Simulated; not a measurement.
# AlGaHCl (singlet): inputs that go wrong at a displaced geometry (v2)

4 inputs are run for AlGaHCl (singlet) as typed; the log has to tell whether the result can be used and what must change.

Program: an electronic-structure code, Gaussian basis. Level of theory: the settings change from run to run. These are calculated values, not measurements.

21 further runs of the same task are left out: 1 for a known fault of the program, 7 that didn't finish, 13 set aside as unsound or not needed. Runs told in other sessions of the task aren't counted.

### 1 What is computed

The geometry is a PBE0/def2-TZVP stationary point (not a proven minimum) with its atoms shifted at random (size 0.100 Å). No spin-orbit coupling is included. The filled d shell of Ga may be among the frozen orbitals whatever the setting's name suggests.

4 atoms, charge 0, spin multiplicity 1.

Atoms are counted from 1 here; the program's logs count them from 0.

Bond lengths: Al1–Ga2 2.723 Å, Al1–H4 1.581 Å, Ga2–Cl3 2.204 Å. Angles: Ga2–Al1–H4 97.7°, Al1–Ga2–Cl3 135.8°.

Coordinates:

```
Al    0.1099   -0.5322    2.5433
Ga   -0.0550    0.4223   -0.0021
Cl    0.0216   -0.4500   -2.0251
H     0.1047    0.8611    3.2915
```

### 2 Input 1

Input file in.yaml:

```yaml
crystal:
  periodic: [false, false, false]
  atoms:
    - {symbol: Al, position_ang: [0.109860, -0.532204, 2.543306]}
    - {symbol: Ga, position_ang: [-0.055014, 0.422313, -0.002079]}
    - {symbol: Cl, position_ang: [0.021606, -0.449980, -2.025074]}
    - {symbol: H, position_ang: [0.104715, 0.861060, 3.291492]}
basis:
  gaussian: {orbitals: 6-31G, point_charges: [{charge: -1.00, position_ang: [3.891, 0.687, 0.901]}]}
magnetization: {spin_polarized: false}
correlation: {method: ccsd(t), electrons: outside_noble_gas, diis_vectors: 12}
scf: {lower_state_search: light}
```

On the command line:

```sh
$ dft run in.yaml --threads 1 --pin off --events-out ev --progress --plain --max-ram 2393MiB
```

The log of the run:

```text
Error: YAML parse error: error: line 11 column 23: unknown variant `ccsd(t)`, expected one of mp2, rpa, ccsd, ccsd_t, bccd, bccd_t, ccsdt, ccsdt_q, ccsdt_q_b, ccsdtq, fci, sc_nevpt2, fic_nevpt4_sd, fic_mrcisd_q, fic_mrcisd_q_relaxed
  --> <input>:11:23
   |
 9 |   gaussian: {orbitals: 6-31G, point_charges: [{charge: -1.00, position_ang: [3.891, 0.6…
10 | magnetization: {spin_polarized: false}
11 | correlation: {method: ccsd(t), electrons: outside_noble_gas, diis_vectors: 12}
   |                       ^ unknown variant `ccsd(t)`, expected one of mp2, rpa, ccsd, ccsd_t, bccd, bccd_t, ccsdt, ccsdt_q, ccsdt_q_b, ccsdtq, fci, sc_nevpt2, fic_nevpt4_sd, fic_mrcisd_q, fic_mrcisd_q_relaxed
12 | scf: {lower_state_search: light}
   |
```

Run time: 0.03 s. Hardware: 1 thread of Arm Neoverse V2, shared host.

Diagnosis: The run was refused. The method's name isn't one that the program knows. Fix: name one from the list in the message.

### 3 Input 2

Input file in.yaml:

```yaml
crystal:
  periodic: [false, false, false]
  atoms:
    - {symbol: Al, position_ang: [0.109860, -0.532204, 2.543306]}
    - {symbol: Ga, position_ang: [-0.055014, 0.422313, -0.002079]}
    - {symbol: Cl, position_ang: [0.021606, -0.449980, -2.025074]}
    - {symbol: H, position_ang: [0.104715, 0.861060, 3.291492]}
basis:
  gaussian: {orbitals: cc-pVDZ, point_charges: [{charge: -1.00, position_ang: [2.716, -0.213, -0.760]}]}
magnetization: {spin_polarized: false}
hamiltonian: {pseudopotentials: {relativity: none}}
correlation: {method: bccd, electrons: outside_noble_gas}
scf: {max_iter: 3}
```

The command is unchanged.

The log of the run:

```text
Error: invalid value for `basis.gaussian`: such a run doesn't read scf.max_iter; remove what it names
```

Wall time 0.03 s (1 thread of Arm Neoverse V2, shared host).

**Diagnosis.** The run was refused. The input holds a key that the program doesn't read here. Fix: remove it or spell it as the reference does.

### 4 Input 3

Input file in.yaml:

```yaml
crystal:
  periodic: [false, false, false]
  atoms:
    - {symbol: Al, position_ang: [0.109860, -0.532204, 2.543306]}
    - {symbol: Ga, position_ang: [-0.055014, 0.422313, -0.002079]}
    - {symbol: Cl, position_ang: [0.021606, -0.449980, -2.025074]}
    - {symbol: H, position_ang: [0.104715, 0.861060, 3.291492]}
basis:
  gaussian: {orbitals: cc-pVDZ}
hamiltonian: {xc: r2scan}
correlation: {method: fic_mrcisd_q, electrons: valence, active_space: {window: {electrons: 2, orbitals: 2}}}
```

The command is unchanged.

The log of the run:

```text
Error: invalid value for `correlation.active_space`: it starts from restricted Hartree–Fock orbitals; set hamiltonian.xc: hf without magnetization.spin_polarized
```

Run time: 0.03 s. Hardware: 1 thread of Arm Neoverse V2, shared host.

**Diagnosis.** The run was refused. An active space is asked on a functional's orbitals. Fix: start from Hartree-Fock.

### 5 Input 4

Input file in.yaml:

```yaml
crystal:
  periodic: [false, false, false]
  atoms:
    - {symbol: Al, position_ang: [0.109860, -0.532204, 2.543306]}
    - {symbol: Ga, position_ang: [-0.055014, 0.422313, -0.002079]}
    - {symbol: Cl, position_ang: [0.021606, -0.449980, -2.025074]}
    - {symbol: H, position_ang: [0.104715, 0.861060, 3.291492]}
basis:
  gaussian: {orbitals: def2-TZVPP}
magnetization: {spin_polarized: false}
correlation: {method: ccsdtq, electrons: all, diis_vectors: 2}
scf: {lower_state_search: off}
```

The command is unchanged.

The log of the run:

```text
Functional definition: HF
  name "HF"
  cite "Fock, Z. Phys. 61, 126 (1930) doi:10.1007/BF01340294"
  parent pbe
  exchange = exact_x
  correlation = 0
these checks for a lower state are left out or cut short: stability, starts, cluster_reference, orbital_swaps, neighbouring_geometries, increment
1736 factors; integrals over basis functions are off by at most 1.8e-7 eV
mean field evaluation 1: about -71436.5264 eV, gradient 1.6e1 eV
mean field evaluation 2: about -71436.5901 eV, gradient 1.6e1 eV
mean field evaluation 4: about -71437.6572 eV, gradient 2.1e0 eV
mean field evaluation 8: about -71437.6884 eV, gradient 3.1e-1 eV
mean field evaluation 16: about -71437.6894 eV, gradient 1.1e-6 eV
mean field -71437.68939592 eV, -2625.2866630949 hartree, gradient 1.1e-6 eV, S^2 0.000000; 0 other end points of the search recorded, 0 dependent functions left out
reference -71437.68939592 eV, -2625.2866630949 hartree; 31, 31 occupied and 115, 115 virtual orbitals, 1736 factors
second order -25.42603337 eV of doubles, -0.00000000 eV of singles
Error: with its amplitudes the run needs 130333.89 GiB of memory by its plan, which may be too low or too high, and 2.33 GiB are given
refused for memory
```

Run time: 4.5 s. Hardware: 1 thread of Arm Neoverse V2, shared host; peak memory 0.34 GiB.

**Diagnosis.** The run was refused for memory. The method is too large for the memory allowed. Cure: freeze cores, shrink the basis or take a lower level.

### 6 Summary

```
input                     level          ended                                                     cause    time
    1           'ccsd(t)'/6-31G        refused        the method's name isn't one that the program knows  0.03 s
    2       BCCD on RHF/cc-pVDZ        refused  the input holds a key that the program doesn't read here  0.03 s
    3     MRCISD+Q(2,2)/cc-pVDZ        refused       an active space is asked on a functional's orbitals  0.03 s
    4  CCSDTQ on RHF/def2-TZVPP  out of memory            the method is too large for the memory allowed   4.5 s
```

3 refused, 1 out of memory.
